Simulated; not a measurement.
# Li2BiO3: a listed cell, distorted in several ways, part 2 of 2

A set of self-consistent runs on Li2BiO3 under distortions that keep the symmetry, other functionals, to map its energy surface near the listed cell.

DFT PBEsol, scalar-relativistic, plane waves, PAW.

### Step 5. Changed: ecutwfc 200 eV, xc_grid 1

The input, input.yaml:

```yaml
crystal:
  lattice:
    - [2.2523141455, -4.8233288388, 0.0]
    - [2.2523141455, 4.8233288388, 0.0]
    - [0.0, 0.0, 3.439394233]
  atoms:
    - { symbol: Li, position: [0.6352085311, 0.3647914689, 0.5] }
    - { symbol: Li, position: [0.3647914689, 0.6352085311, 0.5] }
    - { symbol: Bi, position: [0.0, 0.0, 0.0] }
    - { symbol: O, position: [0.1642119234, 0.8357880766, 0.5] }
    - { symbol: O, position: [0.8357880766, 0.1642119234, 0.5] }
    - { symbol: O, position: [0.5, 0.5, 0.0] }
basis:
  ecutwfc: "200 eV"
  xc_grid: 1
kpoints:
  mp_grid: { grid: [10, 10, 10] }
hamiltonian:
  xc: r2scan
scf:
  occupations: { method: gaussian, width: 0.1 }
output:
  forces: true
  eigenvalues: true
  stress: true
```

Started as:

```sh
> dft run input.yaml --threads 1 --pin off --max-ram 1331MiB --backend cpu --events-out ev --progress --plain --runs-dir out
```

Standard output, shortened:

```text
Warning: basis.ecutwfc = 200 eV is below the records' recommended 500 eV, and the density's cutoff is lower with it unless basis.ecutrho_ratio is high enough to keep the records' density cutoff: compare with a run at a higher cutoff
Warning: basis.ecutrho_ratio 4 (ecutrho = 800 eV, dense FFT grid 25×25×16): the grid does not resolve the core-correction charge of O (measure 0.25 e/Å^2.5), Bi (0.11); warned from 0.08. The energy and each atom's force then go with where the atoms sit on the grid: on a 12-atom cubic HfO2 [...]
Warning: RAYON_NUM_THREADS=1 ignored (pool sized by the plan → 1); use --threads N
[...]
Pseudopotentials: kind: paw
Pseudopotential: Li, paw, valence charge 3, recommended cutoff 500 eV (meta_gga), Li.paw
Pseudopotential: Bi, paw, valence charge 15, recommended cutoff 500 eV (meta_gga), Bi.paw
Pseudopotential: O, paw, valence charge 6, recommended cutoff 500 eV (meta_gga), O.paw
Functional definition: r2SCAN
[...]
Crystal: 6 atoms, lattice volume = 74.729 Å³
Basis set: ecut = 200 eV, 481 PW (Γ)
Bands: 26, of which v1, the nominal top of the filled ones, is band 20 counted from 1 (19 counted from 0)
Symmetry: 8 space group operations
Space group: Cmmm (ITA 65), of the structure as read, at distance tolerance 4.2e-5 Å
k-points: 186 of 1000
[...]
SCF iter   1: F=—  HF=-14501.798133 eV  |F-HF|=—  |Δ(HF+E_count)|=         —  Δρ=1.26e-1  dr2=4.85e0  dr2_τ=5.76e-1  ethr=1.77e-3  ⟨swp⟩=5.8  Hψ=20599  notcnv=0  defer=2
[...]
SCF iter   8: F=-14500.662837 eV  HF=-14500.662837 eV  |F-HF|=1.50e-7  |Δ(HF+E_count)|=   1.54e-6  Δρ=3.23e-6  dr2=6.42e-9  dr2_τ=3.87e-10  ethr=2.56e-10  ⟨swp⟩=9.0  Hψ=20116  notcnv=0
[...]
SCF converged after 8 iterations
Free energy (F): -14500.662837 eV
[...]
E sigma→0 (E₀):  -14500.657945 eV
Entropy (-TS):   -0.009784 eV (-1.631 meV/atom)
Fermi energy:    6.584165 eV
[...]
--- Forces (eV/Å), atoms counted from 1 ---
  atom   1  Li     0.00000000    -0.82373387     0.00000000
  atom   2  Li     0.00000000     0.82373387     0.00000000
  atom   3  Bi     0.00000000     0.00000000     0.00000000
  atom   4  O      0.00000000     3.46615508     0.00000000
  atom   5  O      0.00000000    -3.46615508     0.00000000
  atom   6  O     -0.00000000     0.00000000     0.00000000
[...]
--- Stress (GPa, compression-positive) ---
       -7.605536       0.000000       0.000000
        0.000000     -15.206914       0.000000
        0.000000       0.000000     -17.504591
  P = ⅓ Tr σ = -13.4390 GPa (-134.390 kbar)
--- Band table (eV; the first three rows and the last of 186) ---
[... band rows left out ...]
[...]
```

Wall time 12 s (1 thread of an x86-64 CPU, shared host); peak memory 0.45 GiB.

| run | ending | energy change | pressure (GPa) | gap (eV) | force (eV/Å) | cycles | time |
| --- | --- | --- | --- | --- | --- | --- | --- |
| step 4 | converged | 0 | -6.4 | 0.00 | 2.09 | 7 | 56 s |
| variant | converged | +4.60 eV/atom | -13.4 | 0.00 | 3.47 | 8 | 12 s |

Changing the cutoff and numerical grids moves the energy by +4.60 eV/atom, and the pressure goes from -6.4 to -13.4 GPa and the largest force goes from 2.09 to 3.47 eV/Å. The log warns that the cutoff is under what these potentials recommend, so the shift holds truncation error. Cost: 8 SCF cycles against 7, 12 s against 56 s. These settings are too coarse to quote as the system's properties.

### Step 6. A change within the space group

The change: strain xx, yy, zz, yz, xz, xy = +4.6, +1.4, +1.8, +0.0, +0.0, +0.0 %; atoms moved by 0.15 Å root mean square, at most 0.25 Å.

The input, input.yaml:

```yaml
crystal:
  lattice:
    - [2.2940147298, -4.9365570933, 0.0]
    - [2.2940147298, 4.9365570933, 0.0]
    - [0.0, 0.0, 3.4900023008]
  atoms:
    - { symbol: Li, position: [0.6814639371, 0.3185360629, 0.5] }
    - { symbol: Li, position: [0.3185360629, 0.6814639371, 0.5] }
    - { symbol: Bi, position: [0.0, 0.0, 0.0] }
    - { symbol: O, position: [0.1390937453, 0.8609062547, 0.5] }
    - { symbol: O, position: [0.8609062547, 0.1390937453, 0.5] }
    - { symbol: O, position: [0.5, 0.5, 0.0] }
basis:
  ecutwfc: 420
kpoints:
  mp_grid: { grid: [10, 10, 10] }
hamiltonian:
  xc: pbesol
scf:
  occupations: { method: gaussian, width: 0.1 }
output:
  forces: true
  stress: true
  eigenvalues: true
```

Started as:

```sh
> dft run input.yaml --threads 1 --pin off --max-ram 1331MiB --backend cpu --events-out ev --progress --plain --runs-dir out
```

Standard output, shortened:

```text
Warning: RAYON_NUM_THREADS=1 ignored (pool sized by the plan → 1); use --threads N
[...]
Pseudopotentials: kind: paw
Pseudopotential: Li, paw, valence charge 3, recommended cutoff 420 eV (normal), Li.paw
Pseudopotential: Bi, paw, valence charge 15, recommended cutoff 420 eV (normal), Bi.paw
Pseudopotential: O, paw, valence charge 6, recommended cutoff 420 eV (normal), O.paw
Functional definition: PBEsol
[...]
Crystal: 6 atoms, lattice volume = 79.045 Å³
Basis set: ecut = 420 eV, 1545 PW (Γ), exchange–correlation on 80×80×48 points (8 copies of the dense FFT grid, shifted against one another)
Bands: 26, of which v1, the nominal top of the filled ones, is band 20 counted from 1 (19 counted from 0)
Symmetry: 8 space group operations
Space group: Cmmm (ITA 65), of the structure as read, at distance tolerance 4.3e-5 Å
k-points: 186 of 1000
[...]
SCF iter   7: F=-14331.523940 eV  HF=-14331.523940 eV  |F-HF|=1.16e-9  |Δ(HF+E_count)|=   1.74e-7  Δρ=3.27e-6  dr2=4.42e-9  ethr=2.56e-10  ⟨swp⟩=9.3  Hψ=24284  notcnv=0
[...]
SCF converged after 7 iterations
Free energy (F): -14331.523940 eV
[...]
E sigma→0 (E₀):  -14331.519881 eV
Entropy (-TS):   -0.008118 eV (-1.353 meV/atom)
Fermi energy:    6.375825 eV
[...]
--- Forces (eV/Å), atoms counted from 1 ---
  atom   1  Li    -0.00000000     1.36507506     0.00000000
  atom   2  Li     0.00000000    -1.36507506     0.00000000
  atom   3  Bi    -0.00000000     0.00000000     0.00000000
  atom   4  O     -0.00000000    -0.41219629     0.00000000
  atom   5  O      0.00000000     0.41219629     0.00000000
  atom   6  O     -0.00000000     0.00000000     0.00000000
[...]
--- Stress (GPa, compression-positive) ---
      -12.672265       0.000000      -0.000000
        0.000000       3.636511       0.000000
       -0.000000       0.000000      -0.731587
  P = ⅓ Tr σ = -3.2558 GPa (-32.558 kbar)
--- Band table (eV; the first three rows and the last of 186) ---
[... band rows left out ...]
[...]
```

Run time: 24 s. Hardware: 1 thread of an x86-64 CPU, shared host; peak memory 0.61 GiB.

### Step 7. Changing settings: xc_grid 1, occupations.method fermi_dirac, occupations.width 0.01

input.yaml: that of step 6 with these lines changed.

```diff
@@ -14,2 +14,3 @@
   ecutwfc: 420
+  xc_grid: 1
 kpoints:
@@ -19,6 +20,6 @@
 scf:
-  occupations: { method: gaussian, width: 0.1 }
+  occupations: { method: fermi_dirac, width: 0.01 }
 output:
   forces: true
+  eigenvalues: true
   stress: true
-  eigenvalues: true
```

Started as:

```sh
> dft run input.yaml --threads 1 --pin off --max-ram 1331MiB --backend cpu --events-out ev --progress --plain --runs-dir out
```

Standard output, shortened:

```text
Warning: RAYON_NUM_THREADS=1 ignored (pool sized by the plan → 1); use --threads N
[...]
Pseudopotentials: kind: paw
Pseudopotential: Li, paw, valence charge 3, recommended cutoff 420 eV (normal), Li.paw
Pseudopotential: Bi, paw, valence charge 15, recommended cutoff 420 eV (normal), Bi.paw
Pseudopotential: O, paw, valence charge 6, recommended cutoff 420 eV (normal), O.paw
Functional definition: PBEsol
[...]
Crystal: 6 atoms, lattice volume = 79.045 Å³
Basis set: ecut = 420 eV, 1545 PW (Γ)
Bands: 26, of which v1, the nominal top of the filled ones, is band 20 counted from 1 (19 counted from 0)
Symmetry: 8 space group operations
Space group: Cmmm (ITA 65), of the structure as read, at distance tolerance 4.3e-5 Å
k-points: 186 of 1000
[...]
SCF iter   1: F=—  HF=-14331.550852 eV  |F-HF|=—  |Δ(HF+E_count)|=         —  Δρ=1.34e-2  dr2=1.25e-1  ethr=1.77e-3  ⟨swp⟩=6.2  Hψ=23698  notcnv=0
[...]
SCF iter   8: F=-14331.519586 eV  HF=-14331.519586 eV  |F-HF|=4.31e-10  |Δ(HF+E_count)|=   1.27e-8  Δρ=3.18e-6  dr2=3.28e-9  ethr=2.56e-10  ⟨swp⟩=9.5  Hψ=20683  notcnv=0
[...]
SCF converged after 8 iterations
Free energy (F): -14331.519586 eV
[...]
E sigma→0 (E₀):  -14331.519194 eV
Entropy (-TS):   -0.000784 eV (-0.131 meV/atom)
Fermi energy:    6.363589 eV
[...]
--- Forces (eV/Å), atoms counted from 1 ---
  atom   1  Li    -0.00000000     1.36318055     0.00000000
  atom   2  Li     0.00000000    -1.36318055     0.00000000
  atom   3  Bi    -0.00000000     0.00000000     0.00000000
  atom   4  O     -0.00000000    -0.41417580     0.00000000
  atom   5  O      0.00000000     0.41417580     0.00000000
  atom   6  O      0.00000000    -0.00000000     0.00000000
[...]
--- Stress (GPa, compression-positive) ---
      -12.728002       0.000000      -0.000000
        0.000000       3.641636       0.000000
       -0.000000       0.000000      -0.686022
  P = ⅓ Tr σ = -3.2575 GPa (-32.575 kbar)
--- Band table (eV; the first three rows and the last of 186) ---
[... band rows left out ...]
[...]
```

Wall time 24 s (1 thread of an x86-64 CPU, shared host); peak memory 0.6 GiB.

| run | ending | energy change | pressure (GPa) | gap (eV) | force (eV/Å) | cycles | time |
| --- | --- | --- | --- | --- | --- | --- | --- |
| step 6 | converged | 0 | -3.3 | 0.00 | 1.37 | 7 | 24 s |
| variant | converged | +0.1 meV/atom (σ→0) | -3.3 | 0.00 | 1.36 | 8 | 24 s |

Changing the numerical grids and smearing hardly moves the energy: +0.1 meV/atom.

### Step 8. Results

What follows sums up all 2 parts.

```
step                                  case  energy (meV/atom)  pressure (GPa)  largest force (eV/Å)  gap on the mesh (eV)
                               listed cell                  0            -0.2                  0.01                  0.00
   3  a distortion that keeps the symmetry              +61.2             7.2                  1.14                  0.00
   4   functional and cell changed: r2SCAN                n/a            -6.4                  2.09                  0.00
   6       a change within the space group              +88.9            -3.3                  1.37                  0.00
```

Energies are counted from the listed cell, with the smearing taken to zero. Other atoms or functionals have another zero of energy (n/a). A gap of 0.00 means none on the mesh at this level.

**Reading.** At the listed geometry the pressure is -0.2 GPa and the largest force 0.01 eV/Å: close to this functional's equilibrium. The comparable points lie above the listed cell. The costliest is step 6, at 89 meV/atom. Among the distorted cells of the listed formula and level the largest force, 1.37 eV/Å, comes in step 6, shared by 2 atoms. The distorted cells of the listed formula and level show no gap on the mesh. Spin-orbit coupling is left out for Bi. Spin polarisation is off in the runs that give these values; a magnetic solution could lie lower.
